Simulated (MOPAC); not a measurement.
# C7H14 (2,4-dimethyl-2-pentene) at PM3

What is the adiabatic ionisation energy of C7H14 (2,4-dimethyl-2-pentene) at PM3? 

The calculation is run with MOPAC 23.2.5.

11 further runs of the same task are left out: 11 set aside as unsound or not needed.

**The experiment to reproduce.**

From CRC Handbook of Chemistry and Physics, for the gas at 298.15 K: heat of formation -21.2 kcal/mol.

The runs below are set against these values where they give the same quantity.

**1. The system as given**

C7H14: 21 atoms, total charge 0, spin state singlet. SMILES: `CC(C)=CC(C)C`. All atoms were displaced at random from a relaxed shape. The run starts from this shape.

Some bond lengths: C1–C2 1.473 Å, C2–C3 1.501 Å, C2–C4 1.343 Å, C4–C5 1.527 Å, C5–C6 1.532 Å, C5–C7 1.535 Å, C1–H8 1.076 Å, C1–H9 1.103 Å, C1–H10 1.104 Å, C3–H11 1.086 Å, C3–H12 1.090 Å, C3–H13 1.088 Å, C4–H14 1.055 Å, C5–H15 1.076 Å, C6–H16 1.087 Å, C6–H17 1.088 Å. Some angles: C1–C2–C3 115.4°, C1–C2–C4 124.6°, C3–C2–C4 120.0°, C2–C4–C5 126.4°, C4–C5–C6 109.2°, C4–C5–C7 108.4°, C6–C5–C7 110.9°, C2–C1–H8 114.0°, C2–C1–H9 111.0°, C2–C1–H10 109.6°.

**2. A geometry optimisation at PM3**

input.mop reads:

```
MULLIK CYCLES=300 GNORM=0.05 DISP EF GRADIENTS PM3 AUX(PRECISION=6) T=10M THREADS=1
2,4-dimethyl-2-pentene, PM3

C      1.800019 +1    -0.129023 +1     1.189833 +1
C      1.002846 +1    -0.875331 +1     0.200871 +1
C      1.562146 +1    -2.209139 +1    -0.202216 +1
C     -0.159417 +1    -0.449245 +1    -0.320845 +1
C     -0.871856 +1     0.860964 +1     0.005788 +1
C     -2.335380 +1     0.567583 +1     0.350774 +1
C     -0.770900 +1     1.785380 +1    -1.215208 +1
H      1.658512 +1     0.936513 +1     1.150982 +1
H      1.538310 +1    -0.431301 +1     2.217570 +1
H      2.871310 +1    -0.360793 +1     1.054275 +1
H      1.734319 +1    -2.814604 +1     0.683234 +1
H      0.883122 +1    -2.729992 +1    -0.877516 +1
H      2.518337 +1    -2.057024 +1    -0.698857 +1
H     -0.670639 +1    -1.038512 +1    -1.031017 +1
H     -0.390675 +1     1.344011 +1     0.837649 +1
H     -2.855213 +1     1.489489 +1     0.598640 +1
H     -2.428513 +1    -0.098117 +1     1.205970 +1
H     -2.852963 +1     0.116406 +1    -0.500854 +1
H      0.265326 +1     2.027027 +1    -1.456543 +1
H     -1.304876 +1     2.731699 +1    -1.009537 +1
H     -1.206048 +1     1.326758 +1    -2.086497 +1
```

Started as:

```sh
mopac input.mop
```

input.out:

```text
MOPAC v23.2.5
PM3 CALCULATION RESULTS
[...]
 *  GNORM      - EXIT WHEN GRADIENT NORM DROPS BELOW 0.050
[...]
           Empirical Formula: C7 H14  =    21 atoms
      MOLECULAR POINT GROUP   :   C1
[...]
 CYCLE:     1 TIME:   0.008 TIME LEFT: 10.00M  GRAD.:    97.620 HEAT: -19.25374
[...]
 CYCLE:   105 TIME:   0.000 TIME LEFT: 10.00M  GRAD.:     0.044 HEAT: -23.56469
[...]
     SCF FIELD WAS ACHIEVED
[...]
                              SUM =        -23.56469 KCAL/MOL = FINAL HEAT OF FORMATION
          TOTAL ENERGY            =      -1046.16221 EV
          ELECTRONIC ENERGY       =      -5169.05544 EV
          CORE-CORE REPULSION     =       4122.89323 EV
          COSMO AREA              =        163.78 SQUARE ANGSTROMS
          COSMO VOLUME            =        159.87 CUBIC ANGSTROMS
          GRADIENT NORM           =          0.04417          =       0.00964 PER ATOM
          IONIZATION POTENTIAL    =          9.513898 EV
          HOMO LUMO ENERGIES (EV) =         -9.514  1.064
          NO. OF FILLED LEVELS    =         21
          MOLECULAR WEIGHT        =         98.1876         POINT GROUP:  C1
[...]
              NET ATOMIC CHARGES AND DIPOLE CONTRIBUTIONS
  ATOM NO.   TYPE          CHARGE      No. of ELECS.   s-Pop       p-Pop
    1          C          -0.075699        4.0757     1.12601     2.94969
    2          C          -0.119538        4.1195     1.19559     2.92395
    3          C          -0.069723        4.0697     1.12670     2.94302
    4          C          -0.154130        4.1541     1.19735     2.95678
    5          C          -0.047434        4.0474     1.16261     2.88482
    6          C          -0.106333        4.1063     1.14115     2.96519
    7          C          -0.106233        4.1062     1.14110     2.96513
    8          H           0.049702        0.9503     0.95030
    9          H           0.045744        0.9543     0.95426
   10          H           0.045895        0.9541     0.95410
   11          H           0.043819        0.9562     0.95618
   12          H           0.041894        0.9581     0.95811
[...]
 DIPOLE           X         Y         Z       TOTAL
 POINT-CHG.     0.194     0.052     0.188     0.275
 HYBRID         0.012    -0.069    -0.041     0.081
 SUM            0.205    -0.017     0.147     0.253
[...]
 * JOB ENDED NORMALLY *
[...]
```

It took 0.24 s on 1 thread of Intel Xeon 6975P-C (Granite Rapids), shared host.

The path in brief:

```csv
step,energy from the first frame kept (eV),largest force (eV/Å)
0,0.0000,1.9969
5,-0.1296,0.2263
10,-0.1348,0.1257
15,-0.1405,0.4340
20,-0.1534,0.2333
25,-0.1610,0.1676
30,-0.1669,0.0756
35,-0.1760,0.1110
40,-0.1820,0.0427
45,-0.1841,0.0236
50,-0.1849,0.0202
55,-0.1858,0.0193
60,-0.1861,0.0117
65,-0.1863,0.0066
70,-0.1863,0.0069
75,-0.1866,0.0090
80,-0.1868,0.0087
85,-0.1869,0.0043
90,-0.1869,0.0028
95,-0.1869,0.0044
100,-0.1869,0.0033
104,-0.1869,0.0008
```

After the run. Some bond lengths: C1–C2 1.486 Å, C2–C3 1.489 Å, C2–C4 1.339 Å, C4–C5 1.495 Å, C5–C6 1.521 Å, C5–C7 1.521 Å, C1–H8 1.102 Å, C1–H9 1.098 Å, C1–H10 1.098 Å, C3–H11 1.099 Å, C3–H12 1.098 Å, C3–H13 1.099 Å, C4–H14 1.098 Å, C5–H15 1.123 Å, C6–H16 1.098 Å, C6–H17 1.097 Å. Some angles: C1–C2–C3 115.0°, C1–C2–C4 124.0°, C3–C2–C4 121.0°, C2–C4–C5 124.9°, C4–C5–C6 109.7°, C4–C5–C7 109.7°, C6–C5–C7 110.8°, C2–C1–H8 112.1°, C2–C1–H9 110.7°, C2–C1–H10 110.7°.

**3. The doublet cation: a structure relaxation at PM3**

calc.mop reads:

```
DISP CHARGE=1 UHF GNORM=0.05 CYCLES=300 PM3 AUX(PRECISION=6) THREADS=1
C7H14

C      1.702639 +1    -0.163006 +1     1.271269 +1
C      0.968285 +1    -0.889271 +1     0.202729 +1
C      1.561500 +1    -2.196166 +1    -0.192142 +1
C     -0.145482 +1    -0.432316 +1    -0.383905 +1
C     -0.813696 +1     0.864981 +1    -0.057066 +1
C     -2.235598 +1     0.605211 +1     0.416069 +1
C     -0.808863 +1     1.766203 +1    -1.282313 +1
H      1.210370 +1     0.785054 +1     1.542681 +1
H      1.772922 +1    -0.775288 +1     2.180122 +1
H      2.725182 +1     0.072410 +1     0.947386 +1
H      1.604758 +1    -2.877632 +1     0.668437 +1
H      0.991349 +1    -2.698921 +1    -0.984461 +1
H      2.588301 +1    -2.059851 +1    -0.558095 +1
H     -0.635561 +1    -1.023632 +1    -1.169229 +1
H     -0.249660 +1     1.378341 +1     0.767690 +1
H     -2.746064 +1     1.543357 +1     0.669814 +1
H     -2.248250 +1    -0.032636 +1     1.308771 +1
H     -2.834276 +1     0.102982 +1    -0.355722 +1
H      0.214209 +1     1.974741 +1    -1.619645 +1
H     -1.291442 +1     2.728555 +1    -1.067729 +1
H     -1.346112 +1     1.308730 +1    -2.123922 +1
```

Started as:

```sh
mopac calc.mop
```

calc.out:

```text
MOPAC v23.2.5
PM3 CALCULATION RESULTS
[...]
 *  GNORM      - EXIT WHEN GRADIENT NORM DROPS BELOW 0.050
[...]
           Empirical Formula: C7 H14  =    21 atoms
      MOLECULAR POINT GROUP   :   C1
[...]
 CYCLE:     1 TIME:   0.000 TIME LEFT:  2.00D  GRAD.:   204.456 HEAT:  186.7759
[...]
 CYCLE:   209 TIME:   0.000 TIME LEFT:  2.00D  GRAD.:     0.105 HEAT:  180.0922
[...]
     SCF FIELD WAS ACHIEVED
[...]
                              SUM =        180.09224 KCAL/MOL = FINAL HEAT OF FORMATION
          TOTAL ENERGY            =      -1037.33081 EV
          ELECTRONIC ENERGY       =      -5157.16909 EV
          CORE-CORE REPULSION     =       4119.83828 EV
          COSMO AREA              =        163.52 SQUARE ANGSTROMS
          COSMO VOLUME            =        159.35 CUBIC ANGSTROMS
          GRADIENT NORM           =          0.10468          =       0.02284 PER ATOM
          IONIZATION POTENTIAL    =         15.725120 EV
          ALPHA SOMO LUMO (EV)    =        -15.725 -6.558
          BETA  SOMO LUMO (EV)    =        -16.258 -8.129
          NO. OF ALPHA ELECTRONS  =         21
          NO. OF BETA  ELECTRONS  =         20
          MOLECULAR WEIGHT        =         98.1876         POINT GROUP:  C1
[...]
              NET ATOMIC CHARGES AND DIPOLE CONTRIBUTIONS
  ATOM NO.   TYPE          CHARGE      No. of ELECS.   s-Pop       p-Pop
    1          C          -0.172454        4.1725     1.13921     3.03324
    2          C           0.198522        3.8015     1.23390     2.56757
    3          C          -0.167520        4.1675     1.13921     3.02831
    4          C           0.116459        3.8835     1.24867     2.63487
    5          C          -0.117828        4.1178     1.17897     2.93886
    6          C          -0.111877        4.1119     1.14185     2.97003
    7          C          -0.100635        4.1006     1.14165     2.95898
    8          H           0.103112        0.8969     0.89689
    9          H           0.124088        0.8759     0.87591
   10          H           0.135509        0.8645     0.86449
   11          H           0.129961        0.8700     0.87004
   12          H           0.114788        0.8852     0.88521
[...]
 DIPOLE           X         Y         Z       TOTAL
 POINT-CHG.     2.356    -2.282     0.279     3.291
 HYBRID         0.138    -0.209    -0.018     0.251
 SUM            2.494    -2.491     0.260     3.534
[...]
                    (S**2)  =    0.756699
[...]
 * JOB ENDED NORMALLY *
[...]
```

Run time: 0.7 s. Hardware: 1 thread of Intel Xeon 6975P-C (Granite Rapids), shared host.

Step by step:

```csv
step,energy from the first frame kept (eV),largest force (eV/Å)
0,0.0000,6.5255
9,-0.2675,0.2230
18,-0.2690,0.0768
27,-0.2693,0.0048
36,-0.2693,0.0015
45,-0.2693,0.0101
54,-0.2693,0.0014
63,-0.2694,0.0067
72,-0.2694,0.0079
81,-0.2738,0.0305
90,-0.2799,0.0167
99,-0.2819,0.1108
108,-0.2865,0.0229
117,-0.2871,0.0170
126,-0.2875,0.0225
135,-0.2883,0.0278
144,-0.2890,0.0136
153,-0.2892,0.0124
162,-0.2894,0.0067
171,-0.2895,0.0037
180,-0.2898,0.0053
189,-0.2898,0.0049
198,-0.2898,0.0027
207,-0.2898,0.0015
208,-0.2898,0.0022
```

After the run. Some bond lengths: C1–C2 1.458 Å, C2–C3 1.461 Å, C2–C4 1.427 Å, C4–C5 1.475 Å, C5–C6 1.523 Å, C5–C7 1.532 Å, C1–H8 1.105 Å, C1–H9 1.104 Å, C1–H10 1.108 Å, C3–H11 1.108 Å, C3–H12 1.104 Å, C3–H13 1.101 Å, C4–H14 1.104 Å, C5–H15 1.126 Å, C6–H16 1.099 Å, C6–H17 1.097 Å. Some angles: C1–C2–C3 119.6°, C1–C2–C4 121.8°, C3–C2–C4 118.7°, C2–C4–C5 123.4°, C4–C5–C6 110.2°, C4–C5–C7 107.9°, C6–C5–C7 110.5°, C2–C1–H8 113.3°, C2–C1–H9 112.2°, C2–C1–H10 109.4°.

**4. Results**

At PM3:

| quantity | value |
| --- | --- |
| run 1, PM3: total energy at the end | -38.44575 Eh |
| run 1, PM3: dipole moment | 0.25 D |
| run 1, PM3: HOMO energy | -9.51 eV |
| run 1, PM3: LUMO energy | 1.06 eV |
| run 1, PM3: HOMO–LUMO gap | 10.58 eV |
| run 1, PM3: heat of formation | -23.6 kcal/mol |
| doublet cation: total energy at the end | -38.12120 Eh |
| doublet cation: HOMO energy (over α and β) | -15.72 eV |
| doublet cation: LUMO energy (over α and β) | -8.13 eV |
| doublet cation: heat of formation | 180.1 kcal/mol |
| doublet cation: ⟨S²⟩ | 0.757 |
| adiabatic ionisation energy (to the doublet cation, no zero-point term) | 8.831 eV |

The adiabatic ionisation energy (to the doublet cation, no zero-point term) is 8.83 eV (852 kJ/mol). The optimisation (run 1, PM3) took 104 steps and changed the energy by -0.187 eV. The measured heat of formation at 298 K is -21.2 kcal/mol (CRC Handbook of Chemistry and Physics); the method is off by -2.4 kcal/mol. The optimisation (doublet cation) took 208 steps and changed the energy by -0.290 eV.
